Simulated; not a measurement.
# SiGe2S: one candidate of a structure search, part 2 of 3

The task: take a trial cell of SiGe2S to zero force and stress.

DFT PBE, scalar-relativistic, plane waves, PAW. The steps go on from the part before.

### 3 Relaxation on the finer mesh

The input, input.yaml:

```yaml
crystal:
  lattice:
    - [3.01256306, 0.0, 0.0]
    - [0.0, 3.01256306, 0.0]
    - [0.0, 0.0, 8.34572658]
  atoms:
    - { symbol: Si, position: [0.0, 0.0, 0.5] }
    - { symbol: Ge, position: [0.5, 0.5, 0.74408102] }
    - { symbol: Ge, position: [0.5, 0.5, 0.25591898] }
    - { symbol: S, position: [0.0, 0.0, 0.0] }
basis:
  ecutwfc: 420
kpoints:
  mp_grid: { grid: [16, 16, 6] }
hamiltonian:
  xc: pbe
scf:
  occupations: { method: gaussian, width: 0.1 }
output:
  forces: true
  stress: true
  eigenvalues: true
  write_density: true
  write_potential: true
  elf: true
  volumetric_format: npy
relax:
  adjacent_minimum: "off"
  f_tol: 0.01
  max_steps: 80
  cell: { stress_tol: 0.05 }
```

Started as:

```sh
$ dft run input.yaml --threads 1 --pin off --max-ram 2560MiB --backend cpu --events-out ev --progress --plain --runs-dir out
```

What it wrote:

```text
Warning: RAYON_NUM_THREADS=1 ignored (pool sized by the plan → 1); use --threads N
Engine: dft, aarch64-unknown-linux-gnu
Pseudopotentials: kind: paw
Pseudopotential: Si, paw, valence charge 4, recommended cutoff 420 eV (normal), Si.paw
Pseudopotential: Ge, paw, valence charge 14, recommended cutoff 420 eV (normal), Ge.paw
Pseudopotential: S, paw, valence charge 6, recommended cutoff 420 eV (normal), S.paw
Functional definition: PBE
  parameter kappa = 0.804
  parameter beta = 0.06672455060314922
  exchange = pbe_x(kappa = kappa, mu = beta*pi^2/3)
  correlation = pbe_c(beta = beta)
Crystal: 4 atoms, lattice volume = 75.742 Å³
Basis set: ecut = 420 eV, 1451 PW (Γ), exchange–correlation on 48×48×120 points (8 copies of the dense FFT grid, shifted against one another)
Bands: 23, of which v1, the nominal top of the filled ones, is band 19 counted from 1 (18 counted from 0)
Symmetry: 16 space group operations
Space group: P4/mmm (ITA 123), of the structure as read, at distance tolerance 4.2e-5 Å
k-points: 180 of 1536
Non-local potential: Si, projectors of the file, l = 0: 2, l = 1: 2, l = 2: 2
Non-local potential: Ge, projectors of the file, l = 0: 2, l = 1: 2, l = 2: 3, l = 3: 1
Non-local potential: S, projectors of the file, l = 0: 2, l = 1: 2, l = 2: 2
PAW form: soft (Blöchl's): semilocal exchange-correlation on the pseudo side does not see the compensation charge
PAW one-centre angular grid: Si, 110 points (default); XC on 64 Gauss nodes
PAW one-centre angular grid: Ge, 590 points (default); XC on 64 Gauss nodes
PAW one-centre angular grid: S, 110 points (default); XC on 64 Gauss nodes
Initial density: superposition of atomic densities (neutral atoms: chi_scale 0, normalization atom), corrected by the library's trained network
Initial wavefunctions: pseudopotential atomic-orbital guess
Functional: x = pbe(κ = 0.804, μ = 0.2195149727645171), c = pbe(β = 0.06672455060314922)
SCF iter   1: F=—  HF=-10125.766974 eV  |F-HF|=—  |Δ(HF+E_count)|=         —  Δρ=5.80e-3  dr2=1.61e-1  ethr=1.77e-3  ⟨swp⟩=5.7  Hψ=18409  notcnv=0
preconditioner: auto → Kerker (q_TF=auto, 2.432 Å⁻¹)  [metal: Δε(μ)=0.017 eV  Ē_g=17.831 eV  σ=0.100 eV  W_gap=0.09  n_scr=18 (ndim 8)  ℏωp=26.3 eV  f_vac=0.000  D(μ)=2.63/eV (n_scr^D=18)]
SCF iter   2: F=—  HF=-10125.758586 eV  |F-HF|=—  |Δ(HF+E_count)|=   8.39e-3  Δρ=2.98e-3  dr2=4.89e-2  ethr=4.23e-4  ⟨swp⟩=1.0  Hψ=5580  notcnv=0
SCF iter   3: F=—  HF=-10125.755359 eV  |F-HF|=—  |Δ(HF+E_count)|=   3.23e-3  Δρ=5.34e-4  dr2=5.89e-4  ethr=1.29e-4  ⟨swp⟩=1.0  Hψ=4104  notcnv=0
SCF iter   4: F=—  HF=-10125.755255 eV  |F-HF|=—  |Δ(HF+E_count)|=   1.04e-4  Δρ=2.74e-4  dr2=1.24e-4  ethr=1.55e-6  ⟨swp⟩=2.0  Hψ=6219  notcnv=0
SCF iter   5: F=—  HF=-10125.755213 eV  |F-HF|=—  |Δ(HF+E_count)|=   4.18e-5  Δρ=8.71e-5  dr2=5.97e-6  ethr=3.27e-7  ⟨swp⟩=2.1  Hψ=7260  notcnv=0
SCF iter   6: F=—  HF=-10125.755203 eV  |F-HF|=—  |Δ(HF+E_count)|=   1.02e-5  Δρ=2.59e-5  dr2=6.11e-7  ethr=1.57e-8  ⟨swp⟩=2.0  Hψ=7495  notcnv=0
SCF iter   7: F=-10125.755203 eV  HF=-10125.755203 eV  |F-HF|=4.63e-9  |Δ(HF+E_count)|=   5.35e-8  Δρ=5.44e-6  dr2=3.61e-8  ethr=2.63e-10  ⟨swp⟩=9.2  Hψ=28120  notcnv=0
SCF 1 converged in 7 iterations: F = -10125.755203 eV  dr2 = 3.61e-8
relax step   1: F+E_penalty+E_count = -10125.75520266 eV  Δ(F+E_penalty+E_count) = +0.000e0 eV  max|allowed force component| = 5.685e-2 eV/Å  Δτ_max = 0.0000 Å  P = -3.304 GPa  Ω = 75.742 Å³  (7 SCF iters, dr2 threshold 1.00e-7 eV, accepted)
Crystal: 4 atoms, lattice volume = 71.675 Å³
Basis set: ecut = 420 eV, 1387 PW (Γ), exchange–correlation on 48×48×120 points (8 copies of the dense FFT grid, shifted against one another)
Initial density: handed on by an earlier stage of this run
Initial wavefunctions: those handed on with the density
iter 1 solved again at ethr=3.79e-5 eV; its pass at ethr=3.10e-3 eV (dr2=1.44e-2 eV) is discarded
SCF iter   1: F=—  HF=-10125.898106 eV  |F-HF|=—  |Δ(HF+E_count)|=         —  Δρ=2.46e-3  dr2=1.44e-2  ethr=3.79e-5  ⟨swp⟩=1.0  Hψ=22332  notcnv=0
preconditioner: auto → Kerker (q_TF=auto, 2.454 Å⁻¹)  [metal: Δε(μ)=0.008 eV  Ē_g=18.005 eV  σ=0.100 eV  W_gap=0.04  n_scr=18 (ndim 8)  ℏωp=27.0 eV  f_vac=0.000  D(μ)=2.57/eV (n_scr^D=18)]
SCF iter   2: F=—  HF=-10125.897153 eV  |F-HF|=—  |Δ(HF+E_count)|=   9.53e-4  Δρ=1.52e-3  dr2=6.07e-3  ethr=3.79e-5  ⟨swp⟩=1.0  Hψ=4140  notcnv=0
SCF iter   3: F=—  HF=-10125.896502 eV  |F-HF|=—  |Δ(HF+E_count)|=   6.51e-4  Δρ=2.32e-4  dr2=6.55e-5  ethr=1.60e-5  ⟨swp⟩=1.9  Hψ=4766  notcnv=0
SCF iter   4: F=—  HF=-10125.896471 eV  |F-HF|=—  |Δ(HF+E_count)|=   3.15e-5  Δρ=9.94e-5  dr2=5.12e-6  ethr=1.72e-7  ⟨swp⟩=2.0  Hψ=7535  notcnv=0
SCF iter   5: F=—  HF=-10125.896466 eV  |F-HF|=—  |Δ(HF+E_count)|=   4.84e-6  Δρ=3.49e-5  dr2=8.23e-7  ethr=1.35e-8  ⟨swp⟩=2.0  Hψ=7482  notcnv=0
SCF iter   6: F=-10125.896466 eV  HF=-10125.896466 eV  |F-HF|=6.75e-9  |Δ(HF+E_count)|=   7.98e-8  Δρ=9.89e-6  dr2=7.22e-8  ethr=1.05e-9  ⟨swp⟩=9.0  Hψ=29507  notcnv=0
SCF 2 converged in 6 iterations: F = -10125.896466 eV  dr2 = 7.22e-8
relax step   2: F+E_penalty+E_count = -10125.89646594 eV  Δ(F+E_penalty+E_count) = -1.413e-1 eV  max|allowed force component| = 2.378e-1 eV/Å  Δτ_max = 0.0175 Å  P = -0.231 GPa  Ω = 71.675 Å³  energy of the carried Pulay correction = +5.794e-4 eV  (6 SCF iters, dr2 threshold 4.00e-7 eV, accepted)
Crystal: 4 atoms, lattice volume = 69.608 Å³
Basis set: ecut = 420 eV, 1337 PW (Γ), exchange–correlation on 48×48×120 points (8 copies of the dense FFT grid, shifted against one another)
iter 1 solved again at ethr=8.68e-5 eV; its pass at ethr=3.10e-3 eV (dr2=3.30e-2 eV) is discarded
SCF iter   1: F=—  HF=-10126.038525 eV  |F-HF|=—  |Δ(HF+E_count)|=         —  Δρ=4.35e-3  dr2=3.31e-2  ethr=8.68e-5  ⟨swp⟩=1.0  Hψ=22432  notcnv=0
preconditioner: auto → Kerker (q_TF=auto, 2.466 Å⁻¹)  [metal: Δε(μ)=0.021 eV  Ē_g=18.152 eV  σ=0.100 eV  W_gap=0.12  n_scr=16 (ndim 8)  ℏωp=27.4 eV  f_vac=0.000  D(μ)=2.49/eV (n_scr^D=18)]
SCF iter   2: F=—  HF=-10126.036754 eV  |F-HF|=—  |Δ(HF+E_count)|=   1.77e-3  Δρ=2.42e-3  dr2=1.08e-2  ethr=8.68e-5  ⟨swp⟩=1.0  Hψ=4140  notcnv=0
SCF iter   3: F=—  HF=-10126.036080 eV  |F-HF|=—  |Δ(HF+E_count)|=   6.75e-4  Δρ=3.05e-4  dr2=1.37e-4  ethr=2.85e-5  ⟨swp⟩=1.5  Hψ=4316  notcnv=0
SCF iter   4: F=—  HF=-10126.036019 eV  |F-HF|=—  |Δ(HF+E_count)|=   6.11e-5  Δρ=9.11e-5  dr2=3.90e-6  ethr=3.59e-7  ⟨swp⟩=2.9  Hψ=7658  notcnv=0
SCF iter   5: F=—  HF=-10126.036016 eV  |F-HF|=—  |Δ(HF+E_count)|=   3.24e-6  Δρ=3.70e-5  dr2=8.68e-7  ethr=1.03e-8  ⟨swp⟩=2.0  Hψ=7482  notcnv=0
SCF iter   6: F=-10126.036015 eV  HF=-10126.036015 eV  |F-HF|=4.00e-8  |Δ(HF+E_count)|=   1.90e-7  Δρ=9.15e-6  dr2=9.65e-8  ethr=1.05e-9  ⟨swp⟩=8.9  Hψ=28372  notcnv=0
SCF 3 converged in 6 iterations: F = -10126.036015 eV  dr2 = 9.65e-8
relax step   3: F+E_penalty+E_count = -10126.03601530 eV  Δ(F+E_penalty+E_count) = -1.395e-1 eV  max|allowed force component| = 2.894e-1 eV/Å  Δτ_max = 0.0532 Å  P = +1.739 GPa  Ω = 69.608 Å³  energy of the carried Pulay correction = +8.864e-4 eV  (6 SCF iters, dr2 threshold 4.00e-7 eV, accepted)
[... from here on, the SCF cycles and remarks between the steps are left out ...]
relax step   4: F+E_penalty+E_count = -10126.20066055 eV  Δ(F+E_penalty+E_count) = -1.646e-1 eV  max|allowed force component| = 3.733e-2 eV/Å  Δτ_max = 0.0732 Å  P = +1.497 GPa  Ω = 69.222 Å³  energy of the carried Pulay correction = +9.446e-4 eV  (6 SCF iters, dr2 threshold 4.00e-7 eV, accepted)
relax step   5: F+E_penalty+E_count = -10126.22027242 eV  Δ(F+E_penalty+E_count) = -1.961e-2 eV  max|allowed force component| = 3.778e-1 eV/Å  Δτ_max = 0.0199 Å  P = +0.898 GPa  Ω = 69.458 Å³  energy of the carried Pulay correction = +9.090e-4 eV  (6 SCF iters, dr2 threshold 4.00e-7 eV, accepted)
relax step   6: F+E_penalty+E_count = -10126.24704002 eV  Δ(F+E_penalty+E_count) = -2.677e-2 eV  max|allowed force component| = 5.577e-2 eV/Å  Δτ_max = 0.0509 Å  P = -0.877 GPa  Ω = 71.008 Å³  energy of the carried Pulay correction = +6.776e-4 eV  (6 SCF iters, dr2 threshold 4.00e-7 eV, accepted)
relax step   7: F+E_penalty+E_count = -10126.25015900 eV  Δ(F+E_penalty+E_count) = -3.119e-3 eV  max|allowed force component| = 1.210e-2 eV/Å  Δτ_max = 0.0069 Å  P = -0.177 GPa  Ω = 70.264 Å³  energy of the carried Pulay correction = +7.880e-4 eV  (5 SCF iters, dr2 threshold 4.00e-7 eV, accepted)
relax step   8: F+E_penalty+E_count = -10126.25060042 eV  Δ(F+E_penalty+E_count) = -4.414e-4 eV  max|allowed force component| = 1.100e-2 eV/Å  Δτ_max = 0.0045 Å  P = -0.010 GPa  Ω = 70.044 Å³  energy of the carried Pulay correction = +8.209e-4 eV  (5 SCF iters, dr2 threshold 3.03e-7 eV, accepted)
relax step   9: F+E_penalty+E_count = -10126.25064328 eV  Δ(F+E_penalty+E_count) = -4.286e-5 eV  max|allowed force component| = 3.683e-3 eV/Å  Δτ_max = 0.0040 Å  P = -0.008 GPa  Ω = 70.018 Å³  energy of the carried Pulay correction = +8.248e-4 eV  (6 SCF iters, dr2 threshold 7.56e-9 eV, accepted)
relax step  10: F+E_penalty+E_count = -10126.25113489 eV  Δ(F+E_penalty+E_count) = -4.916e-4 eV  max|allowed force component| = 3.667e-3 eV/Å  Δτ_max = 0.0000 Å  P = +0.025 GPa  Ω = 70.018 Å³  stress off target by 5.87e-2 GPa  SCF on the basis re-selected at this cell (its energy is not comparable with the rows above)  (8 SCF iters)
relax step  11: F+E_penalty+E_count = -10126.25115373 eV  Δ(F+E_penalty+E_count) = -1.884e-5 eV  max|allowed force component| = 2.096e-5 eV/Å  Δτ_max = 0.0003 Å  P = +0.002 GPa  Ω = 70.033 Å³  energy of the carried Pulay correction = -2.204e-6 eV  (4 SCF iters, dr2 threshold 8.63e-9 eV, accepted)
iter 1 solved again at ethr=2.51e-8 eV; its pass at ethr=3.10e-3 eV (dr2=9.56e-6 eV) is discarded
SCF iter   1: F=—  HF=-10126.251089 eV  |F-HF|=—  |Δ(HF+E_count)|=         —  Δρ=4.35e-5  dr2=3.24e-8  ethr=2.51e-8  ⟨swp⟩=3.0  Hψ=29199  notcnv=0
SCF iter   2: F=—  HF=-10126.251155 eV  |F-HF|=—  |Δ(HF+E_count)|=   6.60e-5  Δρ=2.20e-5  dr2=8.24e-9  ethr=8.52e-11  ⟨swp⟩=2.0  Hψ=7587  notcnv=0
SCF iter   3: F=—  HF=-10126.251157 eV  |F-HF|=—  |Δ(HF+E_count)|=   1.40e-6  Δρ=5.14e-6  dr2=6.71e-10  ethr=2.17e-11  ⟨swp⟩=1.8  Hψ=6747  notcnv=0
SCF iter   4: F=—  HF=-10126.251157 eV  |F-HF|=—  |Δ(HF+E_count)|=   7.92e-8  Δρ=3.20e-7  dr2=6.92e-11  ethr=1.77e-12  ⟨swp⟩=2.0  Hψ=5948  notcnv=0
SCF iter   5: F=-10126.251157 eV  HF=-10126.251157 eV  |F-HF|=1.09e-11  |Δ(HF+E_count)|=  1.02e-10  Δρ=1.14e-7  dr2=2.34e-11  ethr=1.00e-12  ⟨swp⟩=5.2  Hψ=16923  notcnv=0
SCF 12 converged in 5 iterations: F = -10126.251157 eV  dr2 = 2.34e-11
relax step  12: F+E_penalty+E_count = -10126.25115670 eV  Δ(F+E_penalty+E_count) = -2.977e-6 eV  max|allowed force component| = 3.024e-5 eV/Å  Δτ_max = 0.0000 Å  P = +0.002 GPa  Ω = 70.033 Å³  stress off target by 2.73e-3 GPa  SCF on the basis re-selected at this cell (its energy is not comparable with the rows above)  (5 SCF iters)
basis re-selected at this cell: Δ(F+E_penalty+E_count) = -2.977e-6 eV, ΔP = -0.000 GPa vs the last step (what re-selecting the basis moved, of the pressure what is left beyond the Pulay correction that the steps carried, after the strain that the cell walked since its last selection, with what the two solves' SCF thresholds leave and, on support functions, any second-order correction that the steps lacked; it is no measure of the basis error at this ecutwfc). This SCF's stress stands 2.73e-3 GPa from its target on what of the cell is left free (relax.cell.stress_tol is 5.00e-2 GPa) and its largest allowed force component is 3.02e-5 eV/Å (relax.f_tol is 1.00e-2 eV/Å): within both
SCF converged after 5 iterations
Free energy (F): -10126.251157 eV
Harris-Foulkes:  -10126.251157 eV  (|F-HF|=1.09e-11)
Internal energy: -10126.243077 eV  (E = F + TS)
E sigma→0 (E₀):  -10126.247117 eV
Entropy (-TS):   -0.008080 eV (-2.020 meV/atom)
Fermi energy:    10.125363 eV
--- Per-component energies (eV) ---
  E_band       = -212.866932
  E_kinetic    = 364.217974
  E_local      = -4783.335434  (includes V_loc(G=0)·N_el)
  E_nonlocal   = 884.063959
  E_hartree    = 2100.923034
  E_xc         = -302.923096
  E_vxc        = -262.444026  (∫ρ·V_xc dr)
  E_paw        = -5143.690437  (= ΣΔE_a)
  E_vpaw       = -617.216135  (= ΣTr[D̂ρ^β])
  E_aug_tail   = 0.000601  (compensation charges beyond the density's cutoff)
  E_ewald      = -3245.499678
  E_smearing   = -0.008080  (= −TS)
  E_closure    = 0.000000  (closes the sum)
  Σ components = -10126.251157   (vs F -10126.251157, Δ=0.00e0)
--- Forces (eV/Å), atoms counted from 1 ---
  atom   1  Si    -0.00000000     0.00000000     0.00000000
  atom   2  Ge    -0.00000000     0.00000000     0.00003024
  atom   3  Ge     0.00000000     0.00000000    -0.00003024
  atom   4  S     -0.00000000     0.00000000     0.00000000
  max |Σ_I F_I| component: 3.47e-29 eV/Å
--- Stress (GPa, compression-positive) ---
        0.002727       0.000000       0.000000
        0.000000       0.002727       0.000000
        0.000000       0.000000       0.000682
  P = ⅓ Tr σ = 0.0020 GPa (0.020 kbar)
--- Band table (eV; the first three rows and the last of 180) ---
  k-point 0: bands = ["-14.6997", "-14.6981", "-14.6943", "-14.6681", "-14.6646", "-14.6646", "-14.6559", "-14.6559", "-14.6478", "-14.6470", "-4.7581", "-1.0945", "-0.2828", "6.2692", "7.6320", "8.3991", "8.3991", "11.9190", "11.9190", "12.3162", "12.8793", "13.3582", "13.3582"]
  k-point 1: bands = ["-14.6995", "-14.6982", "-14.6926", "-14.6698", "-14.6640", "-14.6640", "-14.6564", "-14.6564", "-14.6478", "-14.6471", "-4.7290", "-1.5427", "0.3446", "5.5133", "8.2223", "8.4214", "8.4214", "11.5399", "11.6566", "11.6566", "13.7660", "13.7780", "13.7780"]
  k-point 2: bands = ["-14.6993", "-14.6984", "-14.6881", "-14.6743", "-14.6625", "-14.6625", "-14.6579", "-14.6579", "-14.6476", "-14.6472", "-4.6657", "-2.0178", "1.3395", "4.3260", "8.4688", "8.4688", "9.0147", "10.7064", "11.2976", "11.2976", "14.5768", "14.5768", "14.6086"]
  k-point 179: bands = ["-14.6858", "-14.6841", "-14.6775", "-14.6775", "-14.6751", "-14.6751", "-14.6569", "-14.6516", "-14.6254", "-14.6253", "-1.7131", "3.7071", "3.7273", "4.5066", "4.5066", "4.6524", "5.7184", "5.7184", "8.1231", "10.4527", "10.7593", "10.7593", "10.9291"]
--- Relaxed structure (10 steps of the walk, 10 accepted, 2 SCFs on fresh bases) ---
  F+E_penalty+E_count = -10126.25115670 eV   max|allowed force component| = 3.024e-5 eV/Å   (the final SCF, on the basis selected at the relaxed cell)
  cell:  # Å, volume = 70.0326 Å³
    - [3.202359928749789, 9.856188664033307e-35, 0.0]
    - [7.370715000929255e-34, 3.202359928749789, 0.0]
    - [0.0, 0.0, 6.82904417178565]
  atoms:
    - { symbol: Si, position: [-1.0188835180323683e-34, -9.68313931659438e-35, 0.5] }
    - { symbol: Ge, position: [0.49999999999999994, 0.49999999999999994, 0.7557342924968009] }
    - { symbol: Ge, position: [0.49999999999999994, 0.49999999999999994, 0.24426570750319898] }
    - { symbol: S, position: [8.900247201635688e-34, 2.728260400613633e-35, 0.0] }
```

It took 3.2 min on 1 thread of Arm Neoverse V2, shared host; peak memory 0.55 GiB.

The steps of the relaxation:

```csv
step,E - E(step 1) (eV/cell),largest force component (eV/Å),pressure (GPa),volume (Å³)
1,0.0000,0.0568,-3.30,75.74
2,-0.1413,0.2378,-0.23,71.68
3,-0.2808,0.2894,1.74,69.61
4,-0.4455,0.0373,1.50,69.22
5,-0.4651,0.3778,0.90,69.46
6,-0.4918,0.0558,-0.88,71.01
7,-0.4950,0.0121,-0.18,70.26
8,-0.4954,0.0110,-0.01,70.04
9,-0.4954,0.0037,-0.01,70.02
10,-0.4959,0.0037,0.02,70.02
11,-0.4960,0.0000,0.00,70.03
12,-0.4960,0.0000,0.00,70.03
```

Step 1 is the start. Steps 10, 12 each repeat the geometry before them on a plane-wave basis chosen anew, so the energy can jump there without any move.

|  | before | after | change |
| --- | --- | --- | --- |
| a (Å) | 3.013 | 3.202 | +6.3 % |
| b (Å) | 3.013 | 3.202 | +6.3 % |
| c (Å) | 8.346 | 6.829 | -18.2 % |
| volume (Å³/atom) | 18.94 | 17.51 | -7.5 % |
| shortest distance (Å) | 2.947 | 2.812 | -4.6 % |
| space group (0.01 Å) | P4/mmm | P4/mmm | same |

The run keeps the 16 symmetry operations of the start, so it could not have lowered the symmetry.

Density in a lattice plane of the grid's cell (edges 3.20 and 6.83 Å, at 0.000 of the third edge), which holds Si and S.

Ten even steps from ' ' (0.00 e/Å³) to '@' (1.09 e/Å³):
```
**%%@@**--......--**@@%%
@@%%**==::......::==**%%
==----::..........::----
........................
........................
........................
::::::..............::::
------::..........::----
..::----::......::----::
  ..::--::......::--::..
..::----::......::----::
------::..........::----
::::::..............::::
........................
........................
........................
==----::..........::----
@@%%**==::......::==**%%
**%%@@**--......--**@@%%
  ++@@##--......--##@@++
```
Columns run along the first of these edges and rows up along the second, over one cell in 12 and 20 even steps from the bottom left corner. Atoms in the plane (fractional): Si at (1.00, 0.50), S at (0.00, 0.00).

ELF in the same plane.

Ten even steps from ' ' (0.03) to '@' (0.83):
```
--**@@@@##::  ::##@@@@**
@@@@@@%%++..  ..++%%@@@@
%%%%##++::......::++##%%
::::::..............::::
........................
------::::::::::::::----
%%%%##**==--::--==**##%%
%%%%@@%%**------**%%@@%%
****##%%##==--==##%%##**
%%****%%##==--==##%%****
****##%%##==--==##%%##**
%%%%@@%%**------**%%@@%%
%%%%##**==--::--==**##%%
------::::::::::::::----
........................
::::::..............::::
%%%%##++::......::++##%%
@@@@@@%%++..  ..++%%@@@@
--**@@@@##::  ::##@@@@**
  ..%%@@%%::  ::%%@@%%..
```
Columns run along the first of these edges and rows up along the second, over one cell in 12 and 20 even steps from the bottom left corner. Atoms in the plane (fractional): Si at (1.00, 0.50), S at (0.00, 0.00).

Both are smooth fields of the valence electrons: close to the nuclei they are not physical.

The highest ELF values outside the cores: 0.86 in the shell around S, 0.8 Å from S; 0.77 in the shell around Si, 0.9 Å from Si.

[end of part 2 of 3]
